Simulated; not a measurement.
# CH4AlNO2: a spread of methods and bases, part 2 of 2

Gaussian basis; the settings change from run to run.

### Step 7. B2PLYP/ANO-RCC-VTZP

This run has atoms shaken by 0.08 Å.

in.yaml reads:

```yaml
crystal:
  periodic: [false, false, false]
  atoms:
    - {symbol: N, position_ang: [-0.245984, 0.436690, 2.084059]}
    - {symbol: C, position_ang: [-0.279451, -0.065265, 0.729749]}
    - {symbol: O, position_ang: [0.193359, -0.137404, -0.124464]}
    - {symbol: Al, position_ang: [-0.198276, -0.977962, -1.948455]}
    - {symbol: O, position_ang: [1.117423, -0.067680, -2.864004]}
    - {symbol: H, position_ang: [0.300395, 1.317731, 2.285869]}
    - {symbol: H, position_ang: [-0.743916, 0.294917, 2.888060]}
    - {symbol: H, position_ang: [-1.317330, -0.890773, 0.800896]}
    - {symbol: H, position_ang: [1.124578, -0.250191, -3.560854]}
basis:
  gaussian: {orbitals: ANO-RCC-VTZP}
hamiltonian: {xc: {name: B2PLYP}}
```

The run is started by

```sh
$ dft run in.yaml --threads 2 --pin off --events-out ev --progress --plain --max-ram 4352MiB
```

What it wrote:

```text
Functional definition: B2PLYP
  name "B2PLYP"
  cite "Grimme, J. Chem. Phys. 124, 034108 (2006) doi:10.1063/1.2148954"
  cite "Becke, Phys. Rev. A 38, 3098 (1988) doi:10.1103/PhysRevA.38.3098"
  cite "Lee, Yang & Parr, Phys. Rev. B 37, 785 (1988) doi:10.1103/PhysRevB.37.785"
  parameter a = 0.53
  parameter c = 0.27
  exchange = (1 - a)*b88_x + a*exact_x
  correlation = (1 - c)*lyp_c + c*(mp2_os + mp2_ss)
1271 factors; integrals over basis functions are off by at most 1.3e-3 eV
mean field evaluation 1: about -13268.5908 eV, gradient 8.1e1 eV
mean field evaluation 2: about -13269.1428 eV, gradient 8.0e1 eV
mean field evaluation 4: about -13279.3424 eV, gradient 1.6e1 eV
mean field evaluation 8: about -13279.8560 eV, gradient 7.8e-1 eV
mean field evaluation 16: about -13279.8578 eV, gradient 6.8e-4 eV
mean field -13279.85779720 eV, -488.0257726364 hartree, gradient 4.2e-6 eV, S^2 0.000000; 0 other end points of the search recorded, 0 dependent functions left out
9 core orbitals not correlated: weight in the atoms' cores, before any rotation towards them, 1.000 or more for the frozen orbitals, at most 0.000 for the correlated occupied ones
reference -13279.85798802 eV, -488.0257796487 hartree; 14, 14 occupied and 187, 187 virtual orbitals, 1271 factors
second order -29.48677095 eV of doubles, -0.00000000 eV of singles
Total energy: -13287.81941618 eV, -488.3183567370 hartree
Relativity: scalar
```

Wall time 16 s (2 threads of Arm Neoverse V1, shared host); peak memory 0.56 GiB.

### Step 8. HF/pcseg-2

This run has unrestricted orbitals, coordinates scaled by 0.92.

in.yaml reads:

```yaml
crystal:
  periodic: [false, false, false]
  atoms:
    - {symbol: N, position_ang: [-0.232459, 0.465909, 1.832453]}
    - {symbol: C, position_ang: [-0.393007, -0.115689, 0.770619]}
    - {symbol: O, position_ang: [0.204442, 0.115864, -0.158881]}
    - {symbol: Al, position_ang: [-0.156992, -0.890873, -1.800343]}
    - {symbol: O, position_ang: [0.960408, -0.014605, -2.526054]}
    - {symbol: H, position_ang: [0.407055, 1.133809, 1.896657]}
    - {symbol: H, position_ang: [-0.739886, 0.251389, 2.574398]}
    - {symbol: H, position_ang: [-1.107468, -0.832095, 0.772072]}
    - {symbol: H, position_ang: [1.139235, -0.156120, -3.376652]}
basis:
  gaussian: {orbitals: pcseg-2}
magnetization: {spin_polarized: true, initial_magnetization: 0}
hamiltonian: {xc: {name: HF}}
output: {forces: true}
```

The command is unchanged.

What it wrote:

```text
Functional definition: HF
  name "HF"
  cite "Fock, Z. Phys. 61, 126 (1930) doi:10.1007/BF01340294"
  parent pbe
  exchange = exact_x
  correlation = 0
1344 factors; their error is unknown
mean field evaluation 1: about -13228.3312 eV, gradient 4.2e1 eV
mean field evaluation 2: about -13232.5435 eV, gradient 2.7e1 eV
mean field evaluation 4: about -13234.9600 eV, gradient 1.0e0 eV
mean field evaluation 8: about -13235.3588 eV, gradient 5.3e-1 eV
mean field evaluation 16: about -13235.3594 eV, gradient 5.9e-5 eV
mean field evaluation 32: about -13235.3584 eV, gradient 2.9e-2 eV
mean field evaluation 64: about -13228.3311 eV, gradient 4.2e1 eV
mean field -13235.35940583 eV, -486.3904869153 hartree, gradient 7.3e-6 eV, S^2 0.000000; 0 other end points of the search recorded, 0 dependent functions left out
the calculation of the forces begins
reference -13235.35940583 eV, -486.3904869153 hartree; 23, 23 occupied and 187, 187 virtual orbitals, 1344 factors
Total energy: -13235.35940583 eV, -486.3904869153 hartree
Atom 0 at    -0.232459     0.465909     1.832453 Å, force     0.260513     1.733485     3.727827 eV/Å
Atom 1 at    -0.393007    -0.115689     0.770619 Å, force    -3.849424    -3.128143     1.865943 eV/Å
Atom 2 at     0.204442     0.115864    -0.158881 Å, force     5.154320     1.800437    -8.502169 eV/Å
Atom 3 at    -0.156992    -0.890873    -1.800343 Å, force    -2.808466    -2.342807     1.477615 eV/Å
Atom 4 at     0.960408    -0.014605    -2.526054 Å, force     1.921944     2.591108     1.582377 eV/Å
Atom 5 at     0.407055     1.133809     1.896657 Å, force     2.860925     3.051813     0.449614 eV/Å
Atom 6 at    -0.739886     0.251389     2.574398 Å, force    -2.235960    -0.860192     3.488773 eV/Å
Atom 7 at    -1.107468    -0.832095     0.772072 Å, force    -2.437182    -2.440421     0.016582 eV/Å
Atom 8 at     1.139235    -0.156120    -3.376652 Å, force     1.133331    -0.405280    -4.106562 eV/Å
Dipole moment:    -0.071705     0.468457     1.358464 e Å
```

It took 14 s on 2 threads of Arm Neoverse V1, shared host; peak memory 0.75 GiB.

Largest force 10.104 eV/Å, dipole 6.91 D, ⟨S²⟩ 0.000.

### Step 9. LC-wPBE/ANO-RCC-VTZP

Options: atoms shaken by 0.15 Å, finite nuclei, the search for lower states set to light.

in.yaml reads:

```yaml
crystal:
  periodic: [false, false, false]
  atoms:
    - {symbol: N, position_ang: [-0.367254, 0.433990, 1.642614]}
    - {symbol: C, position_ang: [-0.561039, 0.035605, 1.022276]}
    - {symbol: O, position_ang: [0.241156, 0.141127, -0.145846]}
    - {symbol: Al, position_ang: [-0.135671, -1.115160, -1.761044]}
    - {symbol: O, position_ang: [0.994604, -0.267330, -3.010049]}
    - {symbol: H, position_ang: [0.366136, 1.408853, 1.920948]}
    - {symbol: H, position_ang: [-0.740391, 0.399888, 2.620501]}
    - {symbol: H, position_ang: [-1.106601, -0.725669, 0.864879]}
    - {symbol: H, position_ang: [1.268993, -0.166107, -3.678437]}
basis:
  gaussian: {orbitals: ANO-RCC-VTZP, nuclear_model: gaussian}
hamiltonian: {xc: {name: LC-wPBE}}
scf: {lower_state_search: light}
output: {forces: true}
```

The command is unchanged.

What it wrote:

```text
Functional definition: LC-wPBE
  name "LC-wPBE"
  cite "Vydrov & Scuseria, J. Chem. Phys. 125, 234109 (2006) doi:10.1063/1.2409292"
  cite "Heyd & Scuseria, J. Chem. Phys. 120, 7274 (2004) doi:10.1063/1.1668634"
  cite "Ernzerhof & Perdew, J. Chem. Phys. 109, 3313 (1998) doi:10.1063/1.476928"
  cite "Perdew, Burke & Ernzerhof, Phys. Rev. Lett. 77, 3865 (1996) doi:10.1103/PhysRevLett.77.3865"
  parent pbe
  parameter omega = 0.4/bohr
  exchange = pbe_x_sr(omega) + exact_x_lr(omega)
  correlation = pbe_c
1463 factors; their error is unknown
498 factors; integrals over basis functions are off by at most 2.0e-5 eV
mean field evaluation 1: about -13240.4262 eV, gradient 1.1e2 eV
mean field evaluation 2: about -13176.4696 eV, gradient 1.7e2 eV
mean field evaluation 4: about -13260.9059 eV, gradient 1.3e1 eV
mean field evaluation 8: about -13261.5557 eV, gradient 3.4e-1 eV
mean field evaluation 16: about -13261.5190 eV, gradient 6.0e-3 eV
mean field -13261.51904358 eV, -487.3518358712 hartree, gradient 1.6e-5 eV, S^2 0.000000; 0 other end points of the search recorded, 0 dependent functions left out
the calculation of the forces begins
reference -13261.51904359 eV, -487.3518358716 hartree; 23, 23 occupied and 187, 187 virtual orbitals, 1463 factors
Total energy: -13261.51904359 eV, -487.3518358716 hartree
Relativity: scalar
Atom 0 at    -0.367254     0.433990     1.642614 Å, force    49.615484   108.937258   168.899701 eV/Å
Atom 1 at    -0.561039     0.035605     1.022276 Å, force   -42.309159  -100.615830  -165.303671 eV/Å
Atom 2 at     0.241156     0.141127    -0.145846 Å, force    -1.063121    -0.189293    -0.819725 eV/Å
Atom 3 at    -0.135671    -1.115160    -1.761044 Å, force     1.434246     1.455407    -1.052882 eV/Å
Atom 4 at     0.994604    -0.267330    -3.010049 Å, force   -12.187717    -4.818105    28.364054 eV/Å
Atom 5 at     0.366136     1.408853     1.920948 Å, force    -1.259116    -2.860783    -2.048545 eV/Å
Atom 6 at    -0.740391     0.399888     2.620501 Å, force    -0.144608    -0.202383    -0.198135 eV/Å
Atom 7 at    -1.106601    -0.725669     0.864879 Å, force    -4.755678    -5.488393    -1.459917 eV/Å
Atom 8 at     1.268993    -0.166107    -3.678437 Å, force    10.669669     3.782123   -26.380880 eV/Å
Dipole moment:    -0.417118     0.712572     2.155821 e Å
```

It took 15 s on 2 threads of Arm Neoverse V1, shared host; peak memory 0.56 GiB.

Largest force 207.017 eV/Å, dipole 11.09 D.

### Step 10. r2SCAN50/def2-SVP

Options: density fitting with def2-universal-jkfit, a point charge of 2.00 e beside it.

in.yaml reads:

```yaml
crystal:
  periodic: [false, false, false]
  atoms:
    - {symbol: N, position_ang: [-0.252673, 0.506423, 1.991797]}
    - {symbol: C, position_ang: [-0.427181, -0.125749, 0.837629]}
    - {symbol: O, position_ang: [0.222219, 0.125939, -0.172697]}
    - {symbol: Al, position_ang: [-0.170643, -0.968340, -1.956894]}
    - {symbol: O, position_ang: [1.043922, -0.015875, -2.745711]}
    - {symbol: H, position_ang: [0.442451, 1.232401, 2.061583]}
    - {symbol: H, position_ang: [-0.804224, 0.273249, 2.798259]}
    - {symbol: H, position_ang: [-1.203770, -0.904451, 0.839208]}
    - {symbol: H, position_ang: [1.238299, -0.169696, -3.670273]}
basis:
  gaussian: {orbitals: def2-SVP, fitting: {mean_field: def2-universal-jkfit}, point_charges: [{charge: 2.00, position_ang: [5.023, 0.477, -0.029]}]}
hamiltonian: {xc: {name: r2SCAN50}}
```

Launched as before.

What it wrote:

```text
Functional definition: r2SCAN50
  name "r2SCAN50"
  cite "Bursch, Neugebauer, Ehlert & Grimme, J. Chem. Phys. 156, 134105 (2022) doi:10.1063/5.0086040"
  cite "Furness, Kaplan, Ning, Perdew & Sun, J. Phys. Chem. Lett. 11, 8208 (2020) doi:10.1021/acs.jpclett.0c02405"
  cite "Furness, Kaplan, Ning, Perdew & Sun, J. Phys. Chem. Lett. 11, 9248 (2020) doi:10.1021/acs.jpclett.0c03077"
  parent r2scan
  parameter a = 0.5
  parameter k0 = 0.174
  parameter k1 = 0.065
  parameter a1 = 4.9479
  exchange = (1 - a)*r2scan_x(k0 = k0, k1 = k1, a1 = a1) + a*exact_x
  correlation = r2scan_c
506 factors; integrals over basis functions are off by at most 2.4e-1 eV
mean field evaluation 1: about -13263.6994 eV, gradient 6.4e1 eV
mean field evaluation 2: about -13258.6512 eV, gradient 8.2e1 eV
mean field evaluation 4: about -13271.4181 eV, gradient 3.3e0 eV
mean field evaluation 8: about -13271.4393 eV, gradient 7.2e-2 eV
mean field -13271.43927688 eV, -487.7163977206 hartree, gradient 2.7e-5 eV, S^2 0.000000; 0 other end points of the search recorded, 0 dependent functions left out
reference -13271.43928453 eV, -487.7163980018 hartree; 23, 23 occupied and 71, 71 virtual orbitals, 506 factors
Total energy: -13271.43928453 eV, -487.7163980018 hartree
```

Run time: 2.3 s. Hardware: 2 threads of Arm Neoverse V1, shared host.

### Step 11. All runs side by side

```
               level  charge  multiplicity               geometry  functions  energy (eV)   time
         B3LYP/6-31G       0             3                 shaken         57   -13275.590    4 s
      revPBE/pcseg-2       0             1                relaxed        210   -13284.703  8.5 s
     r2SCAN0/cc-pVTZ       0             1                relaxed        210   -13282.081    6 s
        BHLYP/6-31G*       0             1                relaxed         87   -13280.383    3 s
      MP2/def2-mTZVP       0             1                relaxed        120   -13257.017  1.3 s
 B2PLYP/ANO-RCC-VTZP       0             1                 shaken        210   -13287.819   16 s
          HF/pcseg-2       0             1                 scaled        210   -13235.359   14 s
LC-wPBE/ANO-RCC-VTZP       0             1                 shaken        210   -13261.519   15 s
   r2SCAN50/def2-SVP       0             1  relaxed, point charge         94   -13271.439  2.3 s
```

### Step 12. What came out

What follows sums up all 2 parts.

| quantity | value |
| --- | --- |
| runs | 9 |
| quickest | MP2/def2-mTZVP, 1.3 s |
| slowest | B2PLYP/ANO-RCC-VTZP, 16 s |
| spread of total energies, same state and geometry | 27.7 eV |

What this shows: Run time spans a factor of 12, from MP2/def2-mTZVP to B2PLYP/ANO-RCC-VTZP. The jobs differ in tasks and options as well as level. The totals spread over 28 eV; they can't be compared across methods or bases. At the PBE0-D4/def2-TZVP geometry and in the same state, runs without warnings or point charges leave forces up to 0.36 eV/Å (BHLYP/6-31G*), against 207.0 eV/Å where the atoms were moved.
